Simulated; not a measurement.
**ScAl2: tests of the settings**

The task, for ScAl2: see how the mixing step moves the results, then sweep the length of the Broyden history.

Program: an electronic-structure code. Level of theory: DFT r2SCAN, scalar-relativistic, plane waves, PAW. These are calculated values, not measurements.

1 further run of the same task is left out (set aside as unsound or not needed). Runs told in other sessions of the task aren't counted.

### Step 1. The system as given

Symmetry: Fd-3m, No. 227, cubic system. Conventional cell: a = 7.555 Å, b = 7.555 Å, c = 7.555 Å, α = 90.00°, β = 90.00°, γ = 90.00°. Sc (site symmetry -43m) is surrounded by 12 Al at 3.13 Å and 4 Sc at 3.27 Å. Around Al (site symmetry -3m) lie 6 Al at 2.67 Å and 6 Sc at 3.13 Å.

As a file:

```
Sc Al
1.0
     0.00000    3.77765    3.77765
     3.77765    0.00000    3.77765
     3.77765    3.77765    0.00000
Sc Al
2 4
Direct
  0.50000 0.50000 0.50000
  0.75000 0.75000 0.75000
  0.12500 0.12500 0.12500
  0.62500 0.12500 0.12500
  0.12500 0.62500 0.12500
  0.12500 0.12500 0.62500
```

The structure comes from the Materials Project (structure only); it is used as listed.

### Step 2. The base input

input.yaml

```yaml
crystal:
  lattice:
    - [0.0, 3.7776526849, 3.7776526849]
    - [3.7776526849, 0.0, 3.7776526849]
    - [3.7776526849, 3.7776526849, 0.0]
  atoms:
    - { symbol: Sc, position: [0.5, 0.5, 0.5] }
    - { symbol: Sc, position: [0.75, 0.75, 0.75] }
    - { symbol: Al, position: [0.125, 0.125, 0.125] }
    - { symbol: Al, position: [0.625, 0.125, 0.125] }
    - { symbol: Al, position: [0.125, 0.625, 0.125] }
    - { symbol: Al, position: [0.125, 0.125, 0.625] }
basis:
  ecutwfc: 500
kpoints:
  mp_grid: { grid: [8, 8, 8] }
hamiltonian:
  xc: r2scan
scf:
  occupations: { method: gaussian, width: 0.1 }
output:
  forces: true
  stress: true
  eigenvalues: true
  populations: true
  write_density: true
  write_potential: true
  elf: true
  volumetric_format: npy
```


### Step 3. Mixing step: 0.1

input.yaml, as its differences from that of step 2:

```diff
@@ -20,2 +20,6 @@
   occupations: { method: gaussian, width: 0.1 }
+  mixing: { beta: 0.1 }
+  max_iter: 120
+  lower_state_search: "off"
+  initial_density: { chi_scale: 0, normalization: atom }
 output:
@@ -24,6 +28 @@
   eigenvalues: true
-  populations: true
-  write_density: true
-  write_potential: true
-  elf: true
-  volumetric_format: npy
```

Run with:

```bash
$ dft run input.yaml --threads 1 --pin off --max-ram 2560MiB --backend cpu --events-out ev --progress --plain --runs-dir out
```

The program printed (excerpt; [...] marks lines left out):

```text
Warning: RAYON_NUM_THREADS=1 ignored (pool sized by the plan → 1); use --threads N
[...]
Pseudopotentials: kind: paw
Pseudopotential: Sc, paw, valence charge 11, recommended cutoff 500 eV (meta_gga), Sc.paw
Pseudopotential: Al, paw, valence charge 3, recommended cutoff 500 eV (meta_gga), Al.paw
Functional definition: r2SCAN
[...]
Crystal: 6 atoms, lattice volume = 107.819 Å³
Basis set: ecut = 500 eV, 2733 PW (Γ), exchange–correlation on 160×160×160 points (64 copies of the dense FFT grid, shifted against one another)
Bands: 23, of which v1, the nominal top of the filled ones, is band 17 counted from 1 (16 counted from 0)
Symmetry: 48 space group operations
Space group: Fd-3m (ITA 227), of the structure as read, at distance tolerance 4.8e-5 Å
k-points: 29 of 512
[...]
SCF iter   1: F=-6445.222023 eV  HF=-6446.120101 eV  |F-HF|=8.98e-1  |Δ(HF+E_count)|=         —  Δρ=3.28e-2  dr2=1.74e0  dr2_τ=4.01e-2  ethr=3.10e-3  ⟨swp⟩=6.2  Hψ=3533  notcnv=0
[...]
SCF iter   8: F=-6446.050376 eV  HF=-6446.050376 eV  |F-HF|=4.75e-9  |Δ(HF+E_count)|=   5.91e-8  Δρ=4.79e-6  dr2=2.87e-8  dr2_τ=1.09e-9  ethr=2.94e-10  ⟨swp⟩=8.9  Hψ=3586  notcnv=0
[...]
SCF converged after 8 iterations
Free energy (F): -6446.050376 eV
[...]
E sigma→0 (E₀):  -6446.038500 eV
Entropy (-TS):   -0.023753 eV (-3.959 meV/atom)
Fermi energy:    9.077058 eV
[...]
--- Forces (eV/Å), atoms counted from 1 ---
  atom   1  Sc    -0.00000000    -0.00000000     0.00000000
  atom   2  Sc     0.00000000     0.00000000    -0.00000000
  atom   3  Al    -0.00000000     0.00000000     0.00000000
  atom   4  Al    -0.00000000    -0.00000000    -0.00000000
  atom   5  Al    -0.00000000     0.00000000     0.00000000
  atom   6  Al    -0.00000000     0.00000000     0.00000000
[...]
--- Stress (GPa, compression-positive) ---
        0.025838      -0.000000       0.000000
        0.000000       0.025838       0.000000
       -0.000000       0.000000       0.025838
  P = ⅓ Tr σ = 0.0258 GPa (0.258 kbar)
--- Band table (eV; the first three rows and the last of 29) ---
  k-point 0: bands = ["-42.4432", "-42.4029", "-20.1352", "-20.1352", "-20.1352", "-20.0257", "-20.0257", "-20.0257", "-1.1885", "4.7846", "6.3079", "6.3079", "6.3079", "6.5807", "6.5807", "6.5807", "7.2546", "7.2546", "9.5045", "11.3071", "11.3071", "11.3071", "12.0992"]
[...]
```

Run time: 19 s. Hardware: 1 thread of Intel Xeon at 2.50GHz (Skylake/Cascade Lake), shared host; peak memory 0.68 GiB.

Read-out: -1074.3397 eV/atom at zero smearing, pressure 0.03 GPa and no gap on the mesh.

### Step 4. Mixing step: 0.2

input.yaml, as its differences from that of step 3:

```diff
@@ -20,3 +20,3 @@
   occupations: { method: gaussian, width: 0.1 }
-  mixing: { beta: 0.1 }
+  mixing: { beta: 0.2 }
   max_iter: 120
```

Run with:

```bash
$ dft run input.yaml --threads 1 --pin off --max-ram 2560MiB --backend cpu --events-out ev --progress --plain --runs-dir out
```

The program printed (excerpt; [...] marks lines left out):

```text
Warning: RAYON_NUM_THREADS=1 ignored (pool sized by the plan → 1); use --threads N
[...]
[... 4 set-up lines as earlier in the session ...]
[...]
Crystal: 6 atoms, lattice volume = 107.819 Å³
Basis set: ecut = 500 eV, 2733 PW (Γ), exchange–correlation on 160×160×160 points (64 copies of the dense FFT grid, shifted against one another)
Bands: 23, of which v1, the nominal top of the filled ones, is band 17 counted from 1 (16 counted from 0)
[... 2 set-up lines as earlier in the session ...]
k-points: 29 of 512
[...]
SCF iter   1: F=-6445.222023 eV  HF=-6446.120101 eV  |F-HF|=8.98e-1  |Δ(HF+E_count)|=         —  Δρ=3.28e-2  dr2=1.74e0  dr2_τ=4.01e-2  ethr=3.10e-3  ⟨swp⟩=6.2  Hψ=3533  notcnv=0
[...]
SCF iter   9: F=-6446.050376 eV  HF=-6446.050376 eV  |F-HF|=2.79e-9  |Δ(HF+E_count)|=   1.11e-8  Δρ=1.33e-6  dr2=3.31e-9  dr2_τ=1.15e-10  ethr=2.19e-10  ⟨swp⟩=2.0  Hψ=2158  notcnv=0
[...]
SCF converged after 9 iterations
Free energy (F): -6446.050376 eV
[...]
E sigma→0 (E₀):  -6446.038499 eV
Entropy (-TS):   -0.023753 eV (-3.959 meV/atom)
Fermi energy:    9.077033 eV
[...]
--- Forces (eV/Å), atoms counted from 1 ---
  atom   1  Sc    -0.00000000     0.00000000     0.00000000
  atom   2  Sc     0.00000000     0.00000000     0.00000000
  atom   3  Al    -0.00000000     0.00000000     0.00000000
  atom   4  Al    -0.00000000     0.00000000    -0.00000000
  atom   5  Al    -0.00000000    -0.00000000    -0.00000000
  atom   6  Al    -0.00000000    -0.00000000     0.00000000
[...]
--- Stress (GPa, compression-positive) ---
        0.025724      -0.000000       0.000000
        0.000000       0.025724       0.000000
        0.000000      -0.000000       0.025724
  P = ⅓ Tr σ = 0.0257 GPa (0.257 kbar)
--- Band table (eV; the first three rows and the last of 29) ---
[... band rows left out ...]
[...]
```

It took 26 s on 1 thread of Intel Xeon at 2.50GHz (Skylake/Cascade Lake), shared host; peak memory 0.68 GiB.

Read-out: -1074.3397 eV/atom at zero smearing, pressure 0.03 GPa and no gap on the mesh.

### Step 5. Mixing step: 0.4

input.yaml, as its differences from that of step 4:

```diff
@@ -20,3 +20,3 @@
   occupations: { method: gaussian, width: 0.1 }
-  mixing: { beta: 0.2 }
+  mixing: { beta: 0.4 }
   max_iter: 120
```

Run with:

```bash
$ dft run input.yaml --threads 1 --pin off --max-ram 2560MiB --backend cpu --events-out ev --progress --plain --runs-dir out
```

The program printed (excerpt; [...] marks lines left out):

```text
Warning: RAYON_NUM_THREADS=1 ignored (pool sized by the plan → 1); use --threads N
[...]
[... 4 set-up lines as earlier in the session ...]
[...]
Crystal: 6 atoms, lattice volume = 107.819 Å³
Basis set: ecut = 500 eV, 2733 PW (Γ), exchange–correlation on 160×160×160 points (64 copies of the dense FFT grid, shifted against one another)
Bands: 23, of which v1, the nominal top of the filled ones, is band 17 counted from 1 (16 counted from 0)
[... 2 set-up lines as earlier in the session ...]
k-points: 29 of 512
[...]
SCF iter   1: F=-6445.222023 eV  HF=-6446.120101 eV  |F-HF|=8.98e-1  |Δ(HF+E_count)|=         —  Δρ=3.28e-2  dr2=1.74e0  dr2_τ=4.01e-2  ethr=3.10e-3  ⟨swp⟩=6.2  Hψ=3533  notcnv=0
[...]
SCF iter   7: F=-6446.050376 eV  HF=-6446.050376 eV  |F-HF|=2.64e-8  |Δ(HF+E_count)|=   5.35e-7  Δρ=7.92e-6  dr2=6.99e-8  dr2_τ=1.25e-9  ethr=2.94e-10  ⟨swp⟩=9.9  Hψ=3242  notcnv=0
[...]
SCF converged after 7 iterations
Free energy (F): -6446.050376 eV
[...]
E sigma→0 (E₀):  -6446.038498 eV
Entropy (-TS):   -0.023755 eV (-3.959 meV/atom)
Fermi energy:    9.076992 eV
[...]
--- Forces (eV/Å), atoms counted from 1 ---
  atom   1  Sc     0.00000000     0.00000000     0.00000000
  atom   2  Sc     0.00000000     0.00000000     0.00000000
  atom   3  Al    -0.00000000     0.00000000     0.00000000
  atom   4  Al    -0.00000000     0.00000000    -0.00000000
  atom   5  Al    -0.00000000     0.00000000     0.00000000
  atom   6  Al    -0.00000000    -0.00000000    -0.00000000
[...]
--- Stress (GPa, compression-positive) ---
        0.025703       0.000000      -0.000000
        0.000000       0.025703      -0.000000
       -0.000000      -0.000000       0.025703
  P = ⅓ Tr σ = 0.0257 GPa (0.257 kbar)
--- Band table (eV; the first three rows and the last of 29) ---
[... band rows left out ...]
[...]
```

Wall time 19 s (1 thread of Intel Xeon at 2.50GHz (Skylake/Cascade Lake), shared host); peak memory 0.68 GiB.

Read-out: -1074.3397 eV/atom at zero smearing, pressure 0.03 GPa and no gap on the mesh.

### Step 6. Mixing step: 0.6

input.yaml, as its differences from that of step 5:

```diff
@@ -20,3 +20,3 @@
   occupations: { method: gaussian, width: 0.1 }
-  mixing: { beta: 0.4 }
+  mixing: { beta: 0.6 }
   max_iter: 120
```

Run with:

```bash
$ dft run input.yaml --threads 1 --pin off --max-ram 2560MiB --backend cpu --events-out ev --progress --plain --runs-dir out
```

The program printed (excerpt; [...] marks lines left out):

```text
Warning: RAYON_NUM_THREADS=1 ignored (pool sized by the plan → 1); use --threads N
[...]
[... 4 set-up lines as earlier in the session ...]
[...]
Crystal: 6 atoms, lattice volume = 107.819 Å³
Basis set: ecut = 500 eV, 2733 PW (Γ), exchange–correlation on 160×160×160 points (64 copies of the dense FFT grid, shifted against one another)
Bands: 23, of which v1, the nominal top of the filled ones, is band 17 counted from 1 (16 counted from 0)
[... 2 set-up lines as earlier in the session ...]
k-points: 29 of 512
[...]
SCF iter   1: F=-6445.222023 eV  HF=-6446.120101 eV  |F-HF|=8.98e-1  |Δ(HF+E_count)|=         —  Δρ=3.28e-2  dr2=1.74e0  dr2_τ=4.01e-2  ethr=3.10e-3  ⟨swp⟩=6.2  Hψ=3533  notcnv=0
[...]
SCF iter   7: F=-6446.050376 eV  HF=-6446.050376 eV  |F-HF|=2.35e-8  |Δ(HF+E_count)|=   1.93e-7  Δρ=4.87e-6  dr2=4.88e-8  dr2_τ=1.21e-9  ethr=2.94e-10  ⟨swp⟩=9.9  Hψ=3135  notcnv=0
[...]
SCF converged after 7 iterations
Free energy (F): -6446.050376 eV
[...]
E sigma→0 (E₀):  -6446.038500 eV
Entropy (-TS):   -0.023752 eV (-3.959 meV/atom)
Fermi energy:    9.077069 eV
[...]
--- Forces (eV/Å), atoms counted from 1 ---
  atom   1  Sc     0.00000000     0.00000000    -0.00000000
  atom   2  Sc    -0.00000000    -0.00000000    -0.00000000
  atom   3  Al    -0.00000000     0.00000000     0.00000000
  atom   4  Al    -0.00000000    -0.00000000    -0.00000000
  atom   5  Al    -0.00000000     0.00000000     0.00000000
  atom   6  Al    -0.00000000     0.00000000    -0.00000000
[...]
--- Stress (GPa, compression-positive) ---
        0.025946       0.000000       0.000000
        0.000000       0.025946       0.000000
        0.000000      -0.000000       0.025946
  P = ⅓ Tr σ = 0.0259 GPa (0.259 kbar)
--- Band table (eV; the first three rows and the last of 29) ---
[... band rows left out ...]
[...]
```

Wall time 21 s (1 thread of Intel Xeon at 2.50GHz (Skylake/Cascade Lake), shared host); peak memory 0.68 GiB.

Result: -1074.3397 eV/atom at zero smearing, pressure 0.03 GPa and no gap on the mesh.

### Step 7. Mixing step: 1

input.yaml, as its differences from that of step 6:

```diff
@@ -20,3 +20,3 @@
   occupations: { method: gaussian, width: 0.1 }
-  mixing: { beta: 0.6 }
+  mixing: { beta: 1.0 }
   max_iter: 120
```

Run with:

```bash
$ dft run input.yaml --threads 1 --pin off --max-ram 2560MiB --backend cpu --events-out ev --progress --plain --runs-dir out
```

The program printed (excerpt; [...] marks lines left out):

```text
Warning: RAYON_NUM_THREADS=1 ignored (pool sized by the plan → 1); use --threads N
[...]
[... 4 set-up lines as earlier in the session ...]
[...]
Crystal: 6 atoms, lattice volume = 107.819 Å³
Basis set: ecut = 500 eV, 2733 PW (Γ), exchange–correlation on 160×160×160 points (64 copies of the dense FFT grid, shifted against one another)
Bands: 23, of which v1, the nominal top of the filled ones, is band 17 counted from 1 (16 counted from 0)
[... 2 set-up lines as earlier in the session ...]
k-points: 29 of 512
[...]
SCF iter   1: F=-6445.222023 eV  HF=-6446.120101 eV  |F-HF|=8.98e-1  |Δ(HF+E_count)|=         —  Δρ=3.28e-2  dr2=1.74e0  dr2_τ=4.01e-2  ethr=3.10e-3  ⟨swp⟩=6.2  Hψ=3533  notcnv=0
[...]
SCF iter   7: F=-6446.050376 eV  HF=-6446.050376 eV  |F-HF|=2.56e-9  |Δ(HF+E_count)|=   2.11e-8  Δρ=5.83e-6  dr2=4.93e-8  dr2_τ=1.07e-9  ethr=2.94e-10  ⟨swp⟩=9.7  Hψ=3068  notcnv=0
[...]
SCF converged after 7 iterations
Free energy (F): -6446.050376 eV
[...]
E sigma→0 (E₀):  -6446.038499 eV
Entropy (-TS):   -0.023753 eV (-3.959 meV/atom)
Fermi energy:    9.077053 eV
[...]
--- Forces (eV/Å), atoms counted from 1 ---
  atom   1  Sc     0.00000000    -0.00000000     0.00000000
  atom   2  Sc     0.00000000     0.00000000     0.00000000
  atom   3  Al    -0.00000000     0.00000000     0.00000000
  atom   4  Al    -0.00000000    -0.00000000    -0.00000000
  atom   5  Al    -0.00000000     0.00000000     0.00000000
  atom   6  Al    -0.00000000     0.00000000    -0.00000000
[...]
--- Stress (GPa, compression-positive) ---
        0.025906      -0.000000      -0.000000
       -0.000000       0.025906      -0.000000
       -0.000000      -0.000000       0.025906
  P = ⅓ Tr σ = 0.0259 GPa (0.259 kbar)
--- Band table (eV; the first three rows and the last of 29) ---
[... band rows left out ...]
[...]
```

Run time: 21 s. Hardware: 1 thread of Intel Xeon at 2.50GHz (Skylake/Cascade Lake), shared host; peak memory 0.68 GiB.

This run gives -1074.3397 eV/atom at zero smearing, pressure 0.03 GPa and no gap on the mesh.

(Continued in part 2 of 2.)
